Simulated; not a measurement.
**The cluster Bi8H10O17: a spread of methods and bases**

How do the results and run time of the cluster Bi8H10O17 respond when the settings are drawn wide?

The runs use an electronic-structure code, Gaussian basis; the settings change from run to run.

### 1 The relaxed structure

An earlier PBE-D4/def2-SVP relaxation fixed the geometry. Bi takes a core potential in def2 sets; no spin-orbit term is included.

35 atoms, charge 0, spin multiplicity 1.

Atoms are counted from 1 here; the program's logs count them from 0.

Bond lengths: Bi1–O9 2.279 Å, Bi1–O10 2.502 Å, Bi1–O11 2.140 Å, Bi1–O12 2.326 Å, Bi2–O20 2.480 Å, Bi2–O21 2.258 Å, Bi2–O24 2.191 Å, Bi2–O25 2.200 Å, Bi3–O12 2.384 Å, Bi3–O13 2.523 Å, Bi3–O15 2.404 Å, Bi3–O18 2.453 Å, Bi3–O19 2.461 Å, Bi3–O21 2.198 Å, Bi4–O10 2.158 Å, Bi4–O14 2.488 Å, Bi4–O20 2.143 Å, Bi4–O23 2.194 Å and more. Angles: O9–Bi1–O10 150.2°, O9–Bi1–O11 86.2°, O9–Bi1–O12 85.5°, O10–Bi1–O11 74.1°, O10–Bi1–O12 73.4°, O11–Bi1–O12 91.9°, O20–Bi2–O21 66.1°, O20–Bi2–O24 145.7°, O20–Bi2–O25 99.1°, O21–Bi2–O24 87.8°, O21–Bi2–O25 84.1°, O24–Bi2–O25 100.0°, O12–Bi3–O13 68.8°, O12–Bi3–O15 72.9°, O12–Bi3–O18 134.1°, O12–Bi3–O19 132.7°, O12–Bi3–O21 77.9°, O13–Bi3–O15 141.2° and more.

Coordinates:

| atom | x (Å) | y (Å) | z (Å) |
| --- | --- | --- | --- |
| Bi1 | -1.1928 | -1.3296 | 0.6840 |
| Bi2 | 2.1405 | 1.2561 | 0.5785 |
| Bi3 | -0.7052 | 0.8542 | -2.3135 |
| Bi4 | -0.6544 | 1.9458 | 2.8676 |
| Bi5 | 1.8488 | -1.9733 | -1.7856 |
| Bi6 | 1.6168 | -1.5374 | 3.3518 |
| Bi7 | -3.2826 | 1.4886 | 0.1841 |
| Bi8 | -0.4112 | 3.6227 | -0.3794 |
| O9 | -1.4979 | -3.1079 | -0.7089 |
| O10 | -2.0882 | 0.6979 | 1.8460 |
| O11 | -2.9986 | -1.9549 | 1.6474 |
| O12 | -2.3719 | -0.1138 | -0.9111 |
| O13 | -2.1521 | 2.6304 | -1.2564 |
| O14 | -2.1713 | 3.3334 | 1.4655 |
| O15 | -0.2527 | -1.5044 | -2.2036 |
| O16 | 0.4791 | -2.8155 | 2.1024 |
| O17 | 1.1160 | -3.4614 | -0.3300 |
| O18 | 0.3688 | 3.0568 | -2.4198 |
| O19 | 1.6452 | 0.2733 | -2.7574 |
| O20 | 0.6764 | 3.0003 | 1.5599 |
| O21 | 0.0624 | 1.3083 | -0.3045 |
| O22 | 3.3658 | -1.3259 | 2.2236 |
| O23 | 0.7228 | 0.2623 | 2.5804 |
| O24 | 2.2788 | -0.8270 | -0.0855 |
| O25 | 2.7102 | 2.2866 | -1.2802 |
| H26 | -2.4184 | -3.4298 | -0.6569 |
| H27 | -3.1476 | -1.2048 | 2.2601 |
| H28 | -2.6096 | 4.1632 | 1.7411 |
| H29 | -0.9122 | -2.1936 | -1.7970 |
| H30 | 0.9167 | -3.0888 | 1.2000 |
| H31 | 0.1625 | -3.6886 | -0.5264 |
| H32 | 1.3312 | 2.8730 | -2.1763 |
| H33 | 1.7974 | 0.2921 | -3.7232 |
| H34 | 3.0597 | -1.3290 | 1.2544 |
| H35 | 2.5675 | 1.5406 | -1.9311 |

### 2 r2SCANh/def2-SVP

Options: density fitting with def2-universal-jkfit, a grid of angular degree 11, relativity set to scalar.

in.yaml reads:

```yaml
crystal:
  periodic: [false, false, false]
  atoms:
    - {symbol: Bi, position_ang: [-1.192802, -1.329570, 0.683978]}
    - {symbol: Bi, position_ang: [2.140462, 1.256060, 0.578528]}
    - {symbol: Bi, position_ang: [-0.705217, 0.854186, -2.313511]}
    - {symbol: Bi, position_ang: [-0.654445, 1.945836, 2.867642]}
    - {symbol: Bi, position_ang: [1.848765, -1.973277, -1.785641]}
    - {symbol: Bi, position_ang: [1.616823, -1.537372, 3.351813]}
    - {symbol: Bi, position_ang: [-3.282554, 1.488562, 0.184070]}
    - {symbol: Bi, position_ang: [-0.411202, 3.622735, -0.379392]}
    - {symbol: O, position_ang: [-1.497895, -3.107886, -0.708875]}
    - {symbol: O, position_ang: [-2.088176, 0.697852, 1.845975]}
    - {symbol: O, position_ang: [-2.998598, -1.954890, 1.647383]}
    - {symbol: O, position_ang: [-2.371891, -0.113815, -0.911061]}
    - {symbol: O, position_ang: [-2.152093, 2.630355, -1.256388]}
    - {symbol: O, position_ang: [-2.171254, 3.333448, 1.465543]}
    - {symbol: O, position_ang: [-0.252721, -1.504367, -2.203590]}
    - {symbol: O, position_ang: [0.479138, -2.815540, 2.102377]}
    - {symbol: O, position_ang: [1.115982, -3.461358, -0.330005]}
    - {symbol: O, position_ang: [0.368827, 3.056766, -2.419792]}
    - {symbol: O, position_ang: [1.645168, 0.273342, -2.757421]}
    - {symbol: O, position_ang: [0.676395, 3.000314, 1.559875]}
    - {symbol: O, position_ang: [0.062419, 1.308333, -0.304475]}
    - {symbol: O, position_ang: [3.365812, -1.325918, 2.223616]}
    - {symbol: O, position_ang: [0.722784, 0.262349, 2.580383]}
    - {symbol: O, position_ang: [2.278792, -0.827019, -0.085546]}
    - {symbol: O, position_ang: [2.710231, 2.286567, -1.280152]}
    - {symbol: H, position_ang: [-2.418371, -3.429832, -0.656885]}
    - {symbol: H, position_ang: [-3.147586, -1.204786, 2.260147]}
    - {symbol: H, position_ang: [-2.609642, 4.163231, 1.741096]}
    - {symbol: H, position_ang: [-0.912237, -2.193611, -1.797029]}
    - {symbol: H, position_ang: [0.916662, -3.088776, 1.199962]}
    - {symbol: H, position_ang: [0.162533, -3.688556, -0.526405]}
    - {symbol: H, position_ang: [1.331221, 2.872971, -2.176308]}
    - {symbol: H, position_ang: [1.797422, 0.292054, -3.723216]}
    - {symbol: H, position_ang: [3.059734, -1.328955, 1.254362]}
    - {symbol: H, position_ang: [2.567525, 1.540577, -1.931058]}
basis:
  gaussian: {orbitals: def2-SVP, fitting: {mean_field: def2-universal-jkfit}, final_grid: {core_spheres: 5, valence_spheres: 4, degree: 11}}
hamiltonian: {xc: {name: r2SCANh}, pseudopotentials: {relativity: scalar}}
scf: {omitted_lower_state_checks: [starts]}
output: {forces: true}
```

Started as:

```sh
$ dft run in.yaml --threads 2 --pin off --events-out ev --progress --plain --max-ram 32768MiB --backend cuda --devices 0, --max-vram 18GiB
```

The program printed, shortened:

```text
Functional definition: r2SCANh
  name "r2SCANh"
  cite "Bursch, Neugebauer, Ehlert & Grimme, J. Chem. Phys. 156, 134105 (2022) doi:10.1063/5.0086040"
  cite "Furness, Kaplan, Ning, Perdew & Sun, J. Phys. Chem. Lett. 11, 8208 (2020) doi:10.1021/acs.jpclett.0c02405"
  cite "Furness, Kaplan, Ning, Perdew & Sun, J. Phys. Chem. Lett. 11, 9248 (2020) doi:10.1021/acs.jpclett.0c03077"
  parent r2scan
[...]
3497 factors; integrals over basis functions are off by at most 1.7e-1 eV
[...]
mean field -81690.75191438 eV, -3002.0797608732 hartree, gradient 5.3e-5 eV, S^2 0.000000; 0 other end points of the search recorded, 0 dependent functions left out
[...]
reference -81690.75193266 eV, -3002.0797615449 hartree; 165, 165 occupied and 331, 331 virtual orbitals, 3497 factors
Total energy: -81690.75193266 eV, -3002.0797615449 hartree
Relativity: scalar
Atom 0 at    -1.192802    -1.329570     0.683978 Å, force    -0.322367    -0.157534    -0.308950 eV/Å
Atom 1 at     2.140462     1.256060     0.578528 Å, force    -0.147397    -0.110205    -0.306387 eV/Å
Atom 2 at    -0.705217     0.854186    -2.313511 Å, force    -0.251220    -0.214049     0.344611 eV/Å
Atom 3 at    -0.654445     1.945836     2.867642 Å, force    -0.585003    -0.195190    -0.961125 eV/Å
Atom 4 at     1.848765    -1.973277    -1.785641 Å, force    -0.304670     0.032390     0.375330 eV/Å
[...]
Atom 19 at     0.676395     3.000314     1.559875 Å, force    -0.421559    -0.373181     0.400827 eV/Å
Atom 20 at     0.062419     1.308333    -0.304475 Å, force     0.287397     0.192662    -0.428592 eV/Å
Atom 21 at     3.365812    -1.325918     2.223616 Å, force    -0.646355    -0.151726    -0.191219 eV/Å
Atom 22 at     0.722784     0.262349     2.580383 Å, force     0.763916    -0.783319     0.259930 eV/Å
Atom 23 at     2.278792    -0.827019    -0.085546 Å, force    -0.172805     0.284634    -0.476279 eV/Å
Atom 24 at     2.710231     2.286567    -1.280152 Å, force    -0.172596    -0.649866     0.054851 eV/Å
Atom 25 at    -2.418371    -3.429832    -0.656885 Å, force     0.403054     0.123234    -0.065081 eV/Å
Atom 26 at    -3.147586    -1.204786     2.260147 Å, force     0.029172    -0.405798    -0.442511 eV/Å
Atom 27 at    -2.609642     4.163231     1.741096 Å, force     0.214473    -0.429686    -0.128488 eV/Å
Atom 28 at    -0.912237    -2.193611    -1.797029 Å, force     0.314947     0.350970    -0.108309 eV/Å
Atom 29 at     0.916662    -3.088776     1.199962 Å, force    -0.220944     0.163866     0.413706 eV/Å
Atom 30 at     0.162533    -3.688556    -0.526405 Å, force     0.463542     0.021995     0.112380 eV/Å
Atom 31 at     1.331221     2.872971    -2.176308 Å, force    -0.761130     0.150215    -0.158807 eV/Å
Atom 32 at     1.797422     0.292054    -3.723216 Å, force    -0.101047     0.036412     0.521716 eV/Å
Atom 33 at     3.059734    -1.328955     1.254362 Å, force     0.257861    -0.003110     0.529287 eV/Å
Atom 34 at     2.567525     1.540577    -1.931058 Å, force     0.093935     0.435180     0.431029 eV/Å
Dipole moment:    -0.613259     1.091960     0.550966 e Å
Checks for a lower state left out: starts
```

It took 19 s on 1 × H100 (card shared with other runs) with 2 threads of AMD EPYC 7R13, shared host; peak host memory 2.1 GiB.

Largest force 1.262 eV/Å, dipole 6.57 D.

(Continued in part 2 of 2.)
